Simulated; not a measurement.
# Be2H (doublet): wave-function methods side by side at distance Be1–H3 = 1.184 Å, cc-pVDZ, part 2 of 2

Gaussian basis; cc-pVDZ, core rule «outside noble gas», up to 2 orbitals frozen. The steps go on from the part before.

### 9 CASSCF and MRCISD+Q, 3 electrons in 3 orbitals

in.yaml reads:

```yaml
crystal:
  periodic: [false, false, false]
  atoms:
    - {symbol: Be, position_ang: [0.000000, 0.000000, 0.321430]}
    - {symbol: Be, position_ang: [0.000000, 0.000000, -1.826859]}
    - {symbol: H, position_ang: [0.000000, 0.000000, 1.505430]}
basis:
  gaussian: {orbitals: cc-pVDZ}
magnetization: {spin_polarized: false, initial_magnetization: 1}
correlation: {method: fic_mrcisd_q, electrons: outside_noble_gas, active_space: {window: {electrons: 3, orbitals: 3}}}
```

On the command line:

```sh
> dft run in.yaml --threads 1 --pin off --events-out ev --progress --plain --max-ram 2393MiB
```

The log of the run (excerpt; [...] marks lines left out):

```text
Functional definition: HF
  name "HF"
  cite "Fock, Z. Phys. 61, 126 (1930) doi:10.1007/BF01340294"
  parent pbe
[...]
304 factors; integrals over basis functions are off by at most 1.0e-3 eV
[...]
mean field -809.67995555 eV, -29.7551895455 hartree, gradient 1.9e-6 eV, S^2 0.750000; 3 other end points of the search recorded, 0 dependent functions left out
reference -809.67995555 eV, -29.7551895455 hartree; 5, 4 occupied and 28, 29 virtual orbitals, 304 factors
state -810.01062672 eV, -29.7673414869 hartree
contracted CI cycle   1: correlation 0.00000000 eV, 0.0000000000 hartree, residual 8.87e0 eV
contracted CI cycle   2: correlation -1.67649435 eV, -0.0616100308 hartree, residual 1.81e0 eV
contracted CI cycle   3: correlation -1.76583314 eV, -0.0648931711 hartree, residual 6.22e-1 eV
contracted CI cycle   4: correlation -1.77883448 eV, -0.0653709615 hartree, residual 2.59e-1 eV
contracted CI cycle   5: correlation -1.78070439 eV, -0.0654396793 hartree, residual 9.49e-2 eV
contracted CI cycle   6: correlation -1.78097503 eV, -0.0654496251 hartree, residual 3.63e-2 eV
contracted CI cycle   7: correlation -1.78101430 eV, -0.0654510684 hartree, residual 1.42e-2 eV
contracted CI cycle   8: correlation -1.78102123 eV, -0.0654513230 hartree, residual 6.12e-3 eV
contracted CI cycle   9: correlation -1.78102226 eV, -0.0654513608 hartree, residual 2.40e-3 eV
contracted CI cycle  10: correlation -1.78102242 eV, -0.0654513668 hartree, residual 8.44e-4 eV
state -810.01062672 eV, -29.7673414869 hartree; corrected -811.89995544 eV, -29.8367730367 hartree
Total energy: -811.89995544 eV, -29.8367730367 hartree
```

Run time: 0.48 s. Hardware: 1 thread of Arm Neoverse V1, shared host.

From the report: 4 determinants; active occupations 1.95, 1.00, 0.05.

### 10 CASSCF and NEVPT2, 3 electrons in 3 orbitals

Changes to in.yaml since step 9:

```diff
@@ -9,2 +9,2 @@
 magnetization: {spin_polarized: false, initial_magnetization: 1}
-correlation: {method: fic_mrcisd_q, electrons: outside_noble_gas, active_space: {window: {electrons: 3, orbitals: 3}}}
+correlation: {method: sc_nevpt2, electrons: outside_noble_gas, active_space: {window: {electrons: 3, orbitals: 3}}}
```

Launched as before.

The log of the run:

```text
Functional definition: HF
  name "HF"
  cite "Fock, Z. Phys. 61, 126 (1930) doi:10.1007/BF01340294"
  parent pbe
  exchange = exact_x
  correlation = 0
304 factors; integrals over basis functions are off by at most 1.0e-3 eV
mean field evaluation 1: about -808.3440 eV, gradient 7.9e0 eV
mean field evaluation 2: about -808.3955 eV, gradient 8.1e0 eV
mean field evaluation 4: about -809.6381 eV, gradient 1.1e0 eV
mean field evaluation 8: about -809.6800 eV, gradient 2.5e-4 eV
mean field evaluation 16: about -809.6785 eV, gradient 2.8e-1 eV
mean field -809.67995555 eV, -29.7551895455 hartree, gradient 1.9e-6 eV, S^2 0.750000; 3 other end points of the search recorded, 0 dependent functions left out
reference -809.67995555 eV, -29.7551895455 hartree; 5, 4 occupied and 28, 29 virtual orbitals, 304 factors
state -810.01062672 eV, -29.7673414869 hartree
state -810.01062672 eV, -29.7673414869 hartree; corrected -811.22072859 eV, -29.8118119105 hartree
Total energy: -811.22072859 eV, -29.8118119105 hartree
```

Wall time 0.27 s (1 thread of Arm Neoverse V1, shared host).

From the report: 4 determinants; active occupations 1.95, 1.00, 0.05.

### 11 CASSCF and MRCISD+Q, 5 electrons in 9 orbitals

Changes to in.yaml since step 10:

```diff
@@ -9,2 +9,2 @@
 magnetization: {spin_polarized: false, initial_magnetization: 1}
-correlation: {method: sc_nevpt2, electrons: outside_noble_gas, active_space: {window: {electrons: 3, orbitals: 3}}}
+correlation: {method: fic_mrcisd_q, electrons: outside_noble_gas, active_space: {window: {electrons: 5, orbitals: 9}, shells: [{species: Be, l: s, shell: 2}, {species: Be, l: p, shell: 2}, {species: H, l: s, shell: 1}]}}
```

Launched as before.

The log of the run (excerpt; [...] marks lines left out):

```text
Functional definition: HF
  name "HF"
  cite "Fock, Z. Phys. 61, 126 (1930) doi:10.1007/BF01340294"
  parent pbe
[...]
567 factors; integrals over basis functions are off by at most 1.4e-7 eV
[...]
mean field -809.68000384 eV, -29.7551913202 hartree, gradient 2.4e-6 eV, S^2 0.750000; 3 other end points of the search recorded, 0 dependent functions left out
reference -809.68000384 eV, -29.7551913202 hartree; 5, 4 occupied and 28, 29 virtual orbitals, 567 factors
state -810.99974302 eV, -29.8036908406 hartree
contracted CI cycle   1: correlation 0.00000000 eV, 0.0000000000 hartree, residual 6.67e0 eV
contracted CI cycle   2: correlation -0.84122087 eV, -0.0309142969 hartree, residual 1.52e0 eV
contracted CI cycle   3: correlation -0.89031609 eV, -0.0327185128 hartree, residual 4.42e-1 eV
contracted CI cycle   4: correlation -0.89383977 eV, -0.0328480058 hartree, residual 1.09e-1 eV
contracted CI cycle   5: correlation -0.89406213 eV, -0.0328561774 hartree, residual 3.22e-2 eV
contracted CI cycle   6: correlation -0.89407964 eV, -0.0328568207 hartree, residual 8.54e-3 eV
contracted CI cycle   7: correlation -0.89408101 eV, -0.0328568711 hartree, residual 2.51e-3 eV
contracted CI cycle   8: correlation -0.89408114 eV, -0.0328568760 hartree, residual 7.77e-4 eV
state -810.99974302 eV, -29.8036908406 hartree; corrected -811.91489920 eV, -29.8373222100 hartree
Total energy: -811.91489920 eV, -29.8373222100 hartree
Checks for a lower state left out: starts, orbital_swaps
```

It took 5.5 s on 1 thread of Arm Neoverse V1, shared host; peak memory 0.32 GiB.

From the report: 760 determinants; active occupations 1.99, 1.90, 0.98, 0.04, 0.04, 0.02, 0.01, 0.01, 0.01.

### 12 CASSCF and NEVPT4(SD), 5 electrons in 9 orbitals

in.yaml reads:

```yaml
crystal:
  periodic: [false, false, false]
  atoms:
    - {symbol: Be, position_ang: [0.000000, 0.000000, 0.321430]}
    - {symbol: Be, position_ang: [0.000000, 0.000000, -1.826859]}
    - {symbol: H, position_ang: [0.000000, 0.000000, 1.505430]}
basis:
  gaussian: {orbitals: cc-pVDZ}
magnetization: {spin_polarized: false, initial_magnetization: 1}
correlation: {method: fic_nevpt4_sd, electrons: outside_noble_gas, active_space: {window: {electrons: 5, orbitals: 9}, shells: [{species: Be, l: s, shell: 2}, {species: Be, l: p, shell: 2}, {species: H, l: s, shell: 1}]}}
```

Launched as before.

The log of the run:

```text
Functional definition: HF
  name "HF"
  cite "Fock, Z. Phys. 61, 126 (1930) doi:10.1007/BF01340294"
  parent pbe
  exchange = exact_x
  correlation = 0
567 factors; integrals over basis functions are off by at most 1.4e-7 eV
mean field evaluation 1: about -808.3499 eV, gradient 7.9e0 eV
mean field evaluation 2: about -808.3979 eV, gradient 8.0e0 eV
mean field evaluation 4: about -809.6375 eV, gradient 1.1e0 eV
mean field evaluation 8: about -809.6800 eV, gradient 2.2e-4 eV
mean field evaluation 16: about -809.6787 eV, gradient 2.7e-1 eV
mean field -809.68000384 eV, -29.7551913202 hartree, gradient 2.4e-6 eV, S^2 0.750000; 3 other end points of the search recorded, 0 dependent functions left out
reference -809.68000384 eV, -29.7551913202 hartree; 5, 4 occupied and 28, 29 virtual orbitals, 567 factors
state -810.99974302 eV, -29.8036908406 hartree
state -810.99974302 eV, -29.8036908406 hartree; corrected -811.84037070 eV, -29.8345833379 hartree
Total energy: -811.84037070 eV, -29.8345833379 hartree
Checks for a lower state left out: starts, orbital_swaps
```

Run time: 4.9 s. Hardware: 1 thread of Arm Neoverse V1, shared host; peak memory 0.32 GiB.

From the report: 760 determinants; active occupations 1.99, 1.90, 0.98, 0.04, 0.04, 0.02, 0.01, 0.01, 0.01.

### 13 CASSCF and NEVPT2, 5 electrons in 9 orbitals

in.yaml reads:

```yaml
crystal:
  periodic: [false, false, false]
  atoms:
    - {symbol: Be, position_ang: [0.000000, 0.000000, 0.321430]}
    - {symbol: Be, position_ang: [0.000000, 0.000000, -1.826859]}
    - {symbol: H, position_ang: [0.000000, 0.000000, 1.505430]}
basis:
  gaussian: {orbitals: cc-pVDZ}
magnetization: {spin_polarized: false, initial_magnetization: 1}
correlation: {method: sc_nevpt2, electrons: outside_noble_gas, active_space: {window: {electrons: 5, orbitals: 9}, shells: [{species: Be, l: s, shell: 2}, {species: Be, l: p, shell: 2}, {species: H, l: s, shell: 1}]}}
```

The command is unchanged.

The log of the run:

```text
Functional definition: HF
  name "HF"
  cite "Fock, Z. Phys. 61, 126 (1930) doi:10.1007/BF01340294"
  parent pbe
  exchange = exact_x
  correlation = 0
567 factors; integrals over basis functions are off by at most 1.4e-7 eV
mean field evaluation 1: about -808.3499 eV, gradient 7.9e0 eV
mean field evaluation 2: about -808.3979 eV, gradient 8.0e0 eV
mean field evaluation 4: about -809.6375 eV, gradient 1.1e0 eV
mean field evaluation 8: about -809.6800 eV, gradient 2.2e-4 eV
mean field evaluation 16: about -809.6787 eV, gradient 2.7e-1 eV
mean field -809.68000384 eV, -29.7551913202 hartree, gradient 2.4e-6 eV, S^2 0.750000; 3 other end points of the search recorded, 0 dependent functions left out
reference -809.68000384 eV, -29.7551913202 hartree; 5, 4 occupied and 28, 29 virtual orbitals, 567 factors
state -810.99974302 eV, -29.8036908406 hartree
state -810.99974302 eV, -29.8036908406 hartree; corrected -811.55611720 eV, -29.8241372146 hartree
Total energy: -811.55611720 eV, -29.8241372146 hartree
Checks for a lower state left out: starts, orbital_swaps
```

It took 3 s on 1 thread of Arm Neoverse V1, shared host.

From the report: 760 determinants; active occupations 1.99, 1.90, 0.98, 0.04, 0.04, 0.02, 0.01, 0.01, 0.01.

### 14 Full CI

in.yaml reads:

```yaml
crystal:
  periodic: [false, false, false]
  atoms:
    - {symbol: Be, position_ang: [0.000000, 0.000000, 0.321430]}
    - {symbol: Be, position_ang: [0.000000, 0.000000, -1.826859]}
    - {symbol: H, position_ang: [0.000000, 0.000000, 1.505430]}
basis:
  gaussian: {orbitals: cc-pVDZ}
magnetization: {spin_polarized: false, initial_magnetization: 1}
correlation: {method: fci, electrons: outside_noble_gas}
```

Launched as before.

The log of the run:

```text
Functional definition: HF
  name "HF"
  cite "Fock, Z. Phys. 61, 126 (1930) doi:10.1007/BF01340294"
  parent pbe
  exchange = exact_x
  correlation = 0
567 factors; integrals over basis functions are off by at most 1.4e-7 eV
mean field evaluation 1: about -808.3499 eV, gradient 7.9e0 eV
mean field evaluation 2: about -808.3979 eV, gradient 8.0e0 eV
mean field evaluation 4: about -809.6375 eV, gradient 1.1e0 eV
mean field evaluation 8: about -809.6800 eV, gradient 2.2e-4 eV
mean field evaluation 16: about -809.6787 eV, gradient 2.7e-1 eV
mean field -809.68000384 eV, -29.7551913202 hartree, gradient 2.4e-6 eV, S^2 0.750000; 3 other end points of the search recorded, 0 dependent functions left out
mean field evaluation 32: about -808.3785 eV, gradient 7.0e0 eV
2 core orbitals not correlated: weight in the atoms' cores, before any rotation towards them, 1.000 or more for the frozen orbitals, at most 0.000 for the correlated occupied ones
reference -809.68000384 eV, -29.7551913202 hartree; 3, 2 occupied and 28, 29 virtual orbitals, 567 factors
state -811.91996565 eV, -29.8375083986 hartree
Total energy: -811.91996565 eV, -29.8375083986 hartree
```

Wall time 6 s (1 thread of Arm Neoverse V1, shared host).

From the report: 528,487 determinants, symmetry A1.

### 15 How many determinants matter

Natural occupations of the FCI state about the gap (report; correlated orbitals 1 to 10): 1.957, 1.893, 0.981, 0.040, 0.040, 0.017, 0.013, 0.013, 0.012, 0.008. The count of effectively unpaired electrons, Σ n²(2 − n)², is 1.06; a single determinant of this spin has 1.

### 16 Misses and costs

The yardstick is full CI for this spin, exact in this basis with these frozen cores. Rows without a time are mean-field rows or come out of runs for another level: lower rungs of the coupled-cluster runs, CASSCF and MRCISD of the multireference runs, or the Hartree-Fock search. The times of RCCSD(T), UCCSD(T) include forces.

Differences are taken before rounding.

```csv
method,energy from the lowest ROHF (meV),from FCI (meV),time
ROHF,0.0,+2240.0,
UHF,-27.1,+2213.0,
RMP2,-1547.1,+693.0,
UMP2,-1556.5,+683.5,
CISD,-2111.2,+128.8,0.67 s
RCCSD,-2184.2,+55.8,
UCCSD,-2186.9,+53.1,
RCCSD(T),-2222.5,+17.5,1.2 s
UCCSD(T),-2223.2,+16.8,1.1 s
BCCD(T),-2223.3,+16.7,0.78 s
RCCSDT,-2238.4,+1.6,
UCCSDT,-2238.6,+1.4,
RCCSDT(Q),-2239.5,+0.5,3 s
UCCSDT(Q),-2239.6,+0.4,2.9 s
CASSCF pair,-330.7,+1909.3,
NEVPT2 pair,-1540.8,+699.2,0.27 s
MRCISD pair,-2111.7,+128.3,
MRCISD+Q pair,-2220.0,+20.0,0.48 s
CASSCF valence,-1319.8,+920.2,
NEVPT2 valence,-1876.2,+363.8,3 s
NEVPT4(SD) valence,-2160.4,+79.6,4.9 s
MRCISD valence,-2213.9,+26.1,
MRCISD+Q valence,-2234.9,+5.1,5.5 s
FCI,-2240.0,0,6 s
```

Among the levels timed on like hardware and quicker than the yardstick, those that no quicker one beats, quickest first: NEVPT2 pair (0.27 s, +699.2 meV); MRCISD+Q pair (0.48 s, +20.0 meV); BCCD(T) (0.78 s, +16.7 meV); UCCSDT(Q) (2.9 s, +0.4 meV).

### 17 Outcome

This closing draws on all 2 parts.

| quantity | value |
| --- | --- |
| FCI from the ROHF energy | -2.2400 eV |
| RMP2 from FCI | +693.0 meV |
| UMP2 from FCI | +683.5 meV |
| RCCSD from FCI | +55.8 meV |
| RCCSD(T) from FCI | +17.5 meV |
| UCCSD(T) from FCI | +16.8 meV |
| RCCSDT(Q) from FCI | +0.5 meV |
| UCCSDT(Q) from FCI | +0.4 meV |
| NEVPT2 pair from FCI | +699.2 meV |
| MRCISD+Q pair from FCI | +20.0 meV |
| NEVPT2 valence from FCI | +363.8 meV |
| levels within 1 kcal/mol (43 meV) | RCCSD(T), UCCSD(T), BCCD(T), RCCSDT, UCCSDT, RCCSDT(Q), UCCSDT(Q), MRCISD+Q pair, MRCISD valence, MRCISD+Q valence |
| T1 diagnostic | 0.026 |
| effectively unpaired electrons | 1.06 |

**Reading.** RCCSD(T) misses by +17.5 meV, 0.8 % of the correlation energy. One determinant dominates. Of the multireference levels listed MRCISD+Q valence comes nearest in total energy (+5.1 meV), which doesn't show that its space is the better one. These misses are within one basis, not against nature; the frozen cores of restricted and unrestricted runs differ, which can shift their rows.

Levels on UHF freeze UHF's core orbitals, full CI those of ROHF, so the U rows can settle a little off it for that reason alone.

With open shells the CI space here admits some higher excitations, so it is larger than plain CISD.

UCCSDT(Q) reaches 0.4 meV from the reference in 2.9 s, where FCI took 6 s; the quickest level in the cost chart, NEVPT2 pair, takes 0.27 s and misses by 699.2 meV.
